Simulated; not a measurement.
# ZnO (P6_3mc): a vacancy on O, part 3 of 4

Aim: put a vacancy on O into a supercell of ZnO (P6_3mc) with 36 atoms, relax the atoms and find what it costs and how the neighbours respond, in several charge states.

DFT PBEsol, scalar-relativistic, plane waves, PAW. The steps go on from the part before.

## Step 10: More of the same log: V_O, charge +1, atoms relaxed at the host's cell

The log, continued:

```text
  k-point 1 ↑: bands = ["-10.9134", "-10.7068", "-10.6550", "-10.5748", "-10.5375", "-10.4234", "-10.3827", "-10.3403", "-10.3393", "-10.3150", "-10.3064", "-10.2638", "-10.2422", "-10.1870", "-10.1402", "-10.1201", "-10.0985", "0.8098", "0.8354", "0.8748", "0.8881", "0.9089", "0.9131", "0.9500", "0.9822", "0.9837", "1.0220", "1.0340", "1.0476", "1.0736", "1.1145", "1.1190", "1.2016", "1.2152", "1.2332", "1.2636", "1.2865", "1.3235", "1.3358", "1.3564", "1.3840", "1.3924", "1.4508", "1.4511", "1.4920", "1.5047", "1.5185", "1.5470", "1.5515", "1.5676", "1.5815", "1.6006", "1.6450", "1.6625", "1.6654", "1.7038", "1.7066", "1.7508", "1.7630", "1.7984", "1.8197", "1.8416", "1.8464", "1.8916", "1.9274", "1.9566", "1.9847", "2.0132", "2.0830", "2.1575", "2.1938", "2.2203", "2.2369", "2.2444", "2.2947", "2.3301", "2.3426", "2.3462", "2.4054", "2.4274", "2.4827", "2.5085", "2.5529", "2.5723", "2.6047", "2.6085", "2.6244", "2.6367", "2.6407", "2.6585", "2.6881", "2.7117", "2.7253", "2.7418", "2.7535", "2.7744", "2.7766", "2.7896", "2.8237", "2.8243", "2.8386", "2.8469", "2.8618", "2.8849", "2.8903", "2.9394", "2.9928", "3.0612", "3.1531", "3.1551", "3.2270", "3.3648", "3.4587", "3.4646", "3.5329", "3.5998", "3.7020", "3.7224", "3.8203", "3.8292", "4.1698", "4.2282", "4.3037", "4.4724", "4.4897", "4.5948", "4.7034", "4.7144", "4.7556", "4.8123", "4.8541", "4.8715", "5.0543", "5.1057", "5.2202", "5.2478", "5.3190", "5.3444", "5.4566", "5.5179", "5.6047", "5.7080", "5.7262", "5.7597", "5.8265", "5.8513", "5.8654", "5.8844", "5.9405", "6.0824", "6.1290", "6.1656", "6.1804", "6.2368", "6.2998", "6.4317", "6.6604", "6.7549", "7.8387", "9.4782", "10.3384", "10.5227", "11.2053", "11.5655", "11.8410", "12.2691", "12.4812", "12.6259", "12.9574", "13.1489", "13.1733", "13.3580", "13.4013", "13.5066", "13.8650", "13.9357", "14.3880", "14.6097", "14.7039", "14.9954", "15.1282", "15.1940", "15.4148", "15.5607", "15.6047", "15.6581", "15.6701", "15.7176", "15.7604", "16.2376", "16.3929", "16.5690", "16.6728", "17.0277"]
  k-point 2 ↑: bands = ["-10.9134", "-10.7068", "-10.6550", "-10.5747", "-10.5375", "-10.4234", "-10.3826", "-10.3403", "-10.3393", "-10.3150", "-10.3064", "-10.2638", "-10.2422", "-10.1870", "-10.1402", "-10.1202", "-10.0985", "0.8097", "0.8355", "0.8748", "0.8881", "0.9089", "0.9131", "0.9500", "0.9822", "0.9837", "1.0220", "1.0341", "1.0476", "1.0736", "1.1145", "1.1190", "1.2016", "1.2152", "1.2332", "1.2637", "1.2864", "1.3235", "1.3358", "1.3564", "1.3840", "1.3924", "1.4508", "1.4511", "1.4920", "1.5047", "1.5185", "1.5470", "1.5515", "1.5675", "1.5815", "1.6007", "1.6450", "1.6625", "1.6654", "1.7038", "1.7066", "1.7508", "1.7630", "1.7983", "1.8197", "1.8416", "1.8464", "1.8916", "1.9275", "1.9566", "1.9848", "2.0132", "2.0829", "2.1575", "2.1938", "2.2203", "2.2369", "2.2444", "2.2947", "2.3301", "2.3426", "2.3462", "2.4054", "2.4274", "2.4827", "2.5085", "2.5529", "2.5723", "2.6046", "2.6085", "2.6243", "2.6367", "2.6407", "2.6584", "2.6881", "2.7117", "2.7253", "2.7419", "2.7535", "2.7744", "2.7767", "2.7896", "2.8237", "2.8243", "2.8386", "2.8469", "2.8618", "2.8849", "2.8903", "2.9394", "2.9928", "3.0612", "3.1531", "3.1550", "3.2270", "3.3648", "3.4587", "3.4646", "3.5329", "3.5998", "3.7020", "3.7225", "3.8203", "3.8292", "4.1699", "4.2283", "4.3037", "4.4723", "4.4897", "4.5948", "4.7034", "4.7145", "4.7557", "4.8122", "4.8541", "4.8716", "5.0543", "5.1057", "5.2202", "5.2477", "5.3190", "5.3444", "5.4566", "5.5179", "5.6047", "5.7080", "5.7262", "5.7597", "5.8265", "5.8513", "5.8654", "5.8844", "5.9405", "6.0824", "6.1290", "6.1656", "6.1804", "6.2368", "6.2998", "6.4317", "6.6604", "6.7548", "7.8387", "9.4782", "10.3385", "10.5226", "11.2053", "11.5657", "11.8411", "12.2691", "12.4812", "12.6258", "12.9573", "13.1488", "13.1733", "13.3580", "13.4016", "13.5065", "13.8648", "13.9358", "14.3880", "14.6096", "14.7039", "14.9953", "15.1282", "15.1940", "15.4149", "15.5606", "15.6049", "15.6582", "15.6701", "15.7176", "15.7604", "16.2375", "16.3928", "16.5689", "16.6728", "17.0276"]
  k-point 3 ↓: bands = ["-10.8775", "-10.6686", "-10.6134", "-10.5377", "-10.4995", "-10.3801", "-10.3416", "-10.3083", "-10.2949", "-10.2755", "-10.2617", "-10.2250", "-10.2015", "-10.1691", "-10.1240", "-10.1003", "-10.0817", "0.8463", "0.8592", "0.8921", "0.9097", "0.9275", "0.9338", "0.9737", "1.0011", "1.0040", "1.0396", "1.0517", "1.0627", "1.0883", "1.1338", "1.1379", "1.2208", "1.2336", "1.2510", "1.2791", "1.3025", "1.3425", "1.3541", "1.3809", "1.3975", "1.4095", "1.4652", "1.4675", "1.5047", "1.5174", "1.5292", "1.5572", "1.5671", "1.5808", "1.5938", "1.6130", "1.6581", "1.6751", "1.6756", "1.7175", "1.7243", "1.7633", "1.7905", "1.8152", "1.8366", "1.8591", "1.8605", "1.9021", "1.9383", "1.9674", "2.0138", "2.0886", "2.0945", "2.1853", "2.2165", "2.2385", "2.2528", "2.2660", "2.3083", "2.3442", "2.3574", "2.3592", "2.4189", "2.4396", "2.4889", "2.5162", "2.5579", "2.5776", "2.6092", "2.6147", "2.6284", "2.6404", "2.6474", "2.6636", "2.6919", "2.7160", "2.7278", "2.7458", "2.7564", "2.7777", "2.7803", "2.7941", "2.8280", "2.8297", "2.8421", "2.8519", "2.8664", "2.8896", "2.8953", "2.9506", "3.0004", "3.0757", "3.1678", "3.1732", "3.2388", "3.3898", "3.4708", "3.4825", "3.5620", "3.6159", "3.7177", "3.7423", "3.8433", "3.8623", "4.2105", "4.2520", "4.3425", "4.4951", "4.5210", "4.6208", "4.7201", "4.7403", "4.7789", "4.8331", "4.8846", "4.8980", "5.0830", "5.1298", "5.2435", "5.2882", "5.3445", "5.3708", "5.4959", "5.5449", "5.6317", "5.7372", "5.7624", "5.7922", "5.8607", "5.8743", "5.8904", "5.9054", "5.9649", "6.0995", "6.1544", "6.1909", "6.2052", "6.2603", "6.3279", "6.4549", "6.6838", "6.7774", "8.2510", "9.6168", "10.4580", "10.6646", "11.3239", "11.6744", "11.9854", "12.4098", "12.5699", "12.6836", "12.9985", "13.2077", "13.2080", "13.3893", "13.4356", "13.5352", "13.9294", "13.9953", "14.4873", "14.6638", "14.7576", "15.0380", "15.1636", "15.2297", "15.4592", "15.5881", "15.6421", "15.6899", "15.7009", "15.7414", "15.7811", "16.2755", "16.4333", "16.6230", "16.7364", "17.0823"]
--- Relaxed structure (4 steps of the walk, 4 accepted, 0 SCFs on fresh bases) ---
  F+E_penalty+E_count = -68603.75542391 eV   max|allowed force component| = 2.354e-2 eV/Å
  atoms:
    - { symbol: Zn, position: [0.2740802948783039, 0.6070600846775472, 0.607275290975215] }
    - { symbol: Zn, position: [0.6123843358912288, 0.6092586051814715, 0.27800260676301347] }
    - { symbol: Zn, position: [0.2762898249711064, 0.27776720728219734, 0.9455665082150748] }
    - { symbol: Zn, position: [0.27630097384705016, 0.9453403045201054, 0.2779947109861698] }
    - { symbol: Zn, position: [0.6123703769709382, 0.27778074374577516, 0.60948680887643] }
    - { symbol: Zn, position: [0.9448153346237285, 0.6092544372349387, 0.9455745235077102] }
    - { symbol: Zn, position: [0.9453351846245364, 0.2783055772845674, 0.2785233095269124] }
    - { symbol: Zn, position: [0.6109010674228977, 0.9438541764185298, 0.944093582077786] }
    - { symbol: Zn, position: [0.9448130575552947, 0.9453430564934987, 0.609489298862203] }
    - { symbol: Zn, position: [0.22315235840922454, 0.5561164963930776, 0.2241760167738632] }
    - { symbol: Zn, position: [0.5620657643295868, 0.5467364389976652, 0.8952610272664064] }
    - { symbol: Zn, position: [0.2231437310152687, 0.22397279374326184, 0.5563244097655312] }
    - { symbol: Zn, position: [0.21379478209569258, 0.8950163014587589, 0.8952381330783152] }
    - { symbol: Zn, position: [0.5564406234209642, 0.22155446475871804, 0.22176788146864487] }
    - { symbol: Zn, position: [0.8909914052275545, 0.5561159554034877, 0.5563371390625821] }
    - { symbol: Zn, position: [0.8885909900225049, 0.22154434345647273, 0.8896183187772037] }
    - { symbol: Zn, position: [0.5620941187731588, 0.8950618772810215, 0.5469326756776784] }
    - { symbol: Zn, position: [0.8886060104993789, 0.8894038623512013, 0.22177325025094535] }
    - { symbol: O, position: [0.7369777616191147, 0.7361932368390794, 0.4057030349500542] }
    - { symbol: O, position: [0.4032210344836645, 0.4054806849646509, 0.07015729744139401] }
    - { symbol: O, position: [0.40322307094509124, 0.06994136850141353, 0.4057018172084713] }
    - { symbol: O, position: [0.7369695844434736, 0.4054861139958872, 0.7364125021358517] }
    - { symbol: O, position: [0.07252756811311878, 0.7361905279226826, 0.07015423551169814] }
    - { symbol: O, position: [0.07205217967136054, 0.4050357194794017, 0.4052367790445859] }
    - { symbol: O, position: [0.7366559589399504, 0.06960724191184944, 0.0698401700737791] }
    - { symbol: O, position: [0.07253272218886883, 0.0699329258819179, 0.7364073012263477] }
    - { symbol: O, position: [0.35047535752337733, 0.6834342656655944, 0.3517025131763928] }
    - { symbol: O, position: [0.6806810494058824, 0.6812016792147113, 0.013869629546409246] }
    - { symbol: O, position: [0.3504639957155418, 0.35148319853670973, 0.6836586897455502] }
    - { symbol: O, position: [0.3482451181584474, 0.013636863926417775, 0.013863409418787442] }
    - { symbol: O, position: [0.6821400251352383, 0.34756092444009595, 0.34778882089490726] }
    - { symbol: O, position: [0.018507764373252078, 0.6834371366986652, 0.6836623505277769] }
    - { symbol: O, position: [0.014593599201810387, 0.3475572799555877, 0.015329917849529334] }
    - { symbol: O, position: [0.6806811285273432, 0.013647782945157616, 0.6814364864136699] }
    - { symbol: O, position: [0.014604541676047564, 0.015109676037882741, 0.3477920974231107] }
--- Löwdin populations: 35 sites ---
  site symbol       q [e]    m [muB]
     0     Zn     10.7078     0.0880
     1     Zn     10.5716     0.0023
     2     Zn     10.5716     0.0023
     3     Zn     10.5716     0.0023
     4     Zn     10.5716     0.0023
     5     Zn     10.5716     0.0023
     6     Zn     10.5725     0.0011
     7     Zn     10.5716     0.0026
     8     Zn     10.5716     0.0023
     9     Zn     10.5731     0.0031
    10     Zn     10.7088     0.0932
    11     Zn     10.5731     0.0031
    12     Zn     10.7088     0.0932
    13     Zn     10.5756     0.0032
    14     Zn     10.5731     0.0031
    15     Zn     10.5756     0.0032
    16     Zn     10.7087     0.0931
    17     Zn     10.5756     0.0032
    18      O      7.2261     0.0319
    19      O      7.2261     0.0319
    20      O      7.2261     0.0319
    21      O      7.2261     0.0319
    22      O      7.2261     0.0319
    23      O      7.2303     0.0084
    24      O      7.2299     0.0070
    25      O      7.2261     0.0319
    26      O      7.2260     0.0312
    27      O      7.2257     0.0292
    28      O      7.2260     0.0312
    29      O      7.2257     0.0292
    30      O      7.2307     0.0064
    31      O      7.2260     0.0312
    32      O      7.2307     0.0064
    33      O      7.2257     0.0292
    34      O      7.2307     0.0064
  spilling = 0.010354 (of n_electrons = 317.000000)
```

Run time: 2.5 min. Hardware: 8 threads of Arm Neoverse V1, shared host; peak memory 3.2 GiB.

The steps of the relaxation:

| step | energy from step 1 (eV/cell) | largest force component (eV/Å) |
| --- | --- | --- |
| 1 | 0.0000 | 0.9580 |
| 2 | -0.2190 | 0.6940 |
| 3 | -0.4776 | 0.0505 |
| 4 | -0.4827 | 0.0235 |

Step 1 is the start.

The atom that moved most is Zn1, by 0.29 Å.

Result: free energy -68603.755 eV, gap on the mesh 0.16 eV, cell moment 1.00 μB.

Density in a lattice plane of the grid's cell (edges 7.65 and 7.65 Å, at 0.014 of the third edge), which holds O.

Values in e/Å³, 12 rows by 12 columns:
```
0.10 0.17 0.37 0.38 0.90 0.70 0.44 3.25 1.03 0.18 0.10 0.07
0.43 0.90 0.50 0.30 0.12 0.08 0.12 0.44 0.46 0.13 0.05 0.09
1.01 3.94 0.93 0.15 0.05 0.03 0.08 0.69 2.92 0.72 0.13 0.18
0.60 1.08 0.48 0.10 0.05 0.05 0.12 0.89 6.81 2.83 0.45 1.04
1.11 0.19 0.09 0.07 0.10 0.15 0.30 0.38 0.89 0.68 0.44 3.50
0.48 0.14 0.05 0.09 0.47 0.93 0.50 0.37 0.14 0.08 0.12 0.45
2.90 0.74 0.14 0.18 1.07 3.94 0.90 0.17 0.06 0.03 0.08 0.68
6.80 2.91 0.48 1.10 0.60 1.01 0.44 0.10 0.05 0.05 0.12 0.87
0.88 0.68 0.45 3.50 1.04 0.18 0.09 0.07 0.09 0.15 0.29 0.35
0.12 0.08 0.12 0.44 0.45 0.13 0.05 0.10 0.46 0.87 0.45 0.29
0.05 0.03 0.08 0.67 2.82 0.72 0.13 0.18 1.09 3.97 0.87 0.15
0.05 0.06 0.13 0.89 6.81 2.93 0.46 1.03 0.62 1.09 0.46 0.10
```
Columns run along the first of these edges and rows up along the second, over one cell in 12 and 12 even steps from the bottom left corner. Atoms in the plane (fractional): O at (0.35, 0.01), O at (0.68, 0.68), O at (0.01, 0.35).

ELF in the same plane.

Ten even steps from ' ' (0.02) to '@' (0.82):
```
      ......==@@@@@@@@**....    ..::====--..    
..::..........--##%%##--....    ........        
**##**--........::::::..  ..........          --
%%@@@@%%==........        ..--++**++--..    ..++
@@@@%%@@%%==....        ..==%%@@@@@@%%==..  ..==
++@@@@@@%%++..          ..++@@%%++##@@**......::
..==##%%**--..        ....--##@@####@@**....  ..
....::--::        ..........--##@@@@@@==....    
....          ..--==--........::==**++::......  
::....      ..==##%%%%++::............    ......
%%##++::    ..++@@@@@@@@++::....          ::++##
%%@@@@++......--%%@@@@@@%%==..          ..==%%@@
==**@@##........==%%@@@@##==..          ..==@@@@
%%%%@@**....    ..--++**==::          ....::**@@
%%@@%%==....    ..........      ............::++
--==--..............          ::==++==::........
..        ....::--::::      ..++%%@@@@##--......
          --##@@@@@@##--    ..++@@@@@@@@##::....
        ..++@@@@##%%@@**......--%%@@@@@@%%++..  
        ..--%%@@++**@@##........::##@@@@##--..  
```
Columns run along the first of these edges and rows up along the second, over one cell in 24 and 20 even steps from the bottom left corner. Atoms in the plane (fractional): O at (0.35, 0.01), O at (0.68, 0.68), O at (0.01, 0.35).

Both are smooth fields of the valence electrons: close to the nuclei they are not physical.

Spin density (up less down) in a lattice plane of the grid's cell (edges 7.65 and 7.65 Å, at 0.014 of the third edge), which holds O.

Ten even steps from ' ' (0.00 e/Å³) to '@' (0.05 e/Å³):
```
              ..==++..                          
                                                
                                                
  ..::..                                        
  ::%%**..      ..            ....              
  ..--==..      ....        ..##@@==::          
                    ..        ==**--::          
                                ..              
                                                
                  ....                          
                ..++##::                        
..                --++::                        
....                                          ..
  ..                                            
                                                
                                                
                                                
                ....                ..          
              ..++--                            
              ::@@##..                          
```
Columns run along the first of these edges and rows up along the second, over one cell in 24 and 20 even steps from the bottom left corner. Atoms in the plane (fractional): O at (0.35, 0.01), O at (0.68, 0.68), O at (0.01, 0.35).

Outside the cores ELF peaks at 0.84 in the shell around O, 0.6 Å from O; 0.58 between the atoms, 2.0 Å from Zn.

ELF in the plane through atom 1 (Zn) and two of its nearest O neighbours, 7.2 Å on a side, that atom in the middle and its first bond to the right.

Ten even steps from '0' (0.00) to '9' (0.82):
```
6489510000000000111000121
9998410001110000011111111
8752111245542100011111111
1110111599996200001110011
2100012897698510000000001
2100002896699510000000000
1110112699985210123221000
1111211244321111478874100
0111100111100012798997310
0000000012100002895498510
0000000111100012799997300
2221100011111212478742111
7875210011111111122110112
9998620000111000012100012
9899721000000000012100012
9998521011111000011110111
3665210124543100001111211
1111001379997410000111100
1110001589899720000000000
```
Atoms in the plane (Å from the middle): Zn (2.7, -1.8), Zn (0.0, 0.0), Zn (-2.7, 1.8), O (-0.7, 1.8), O (1.9, 0.0).

(Continued in part 4 of 4.)
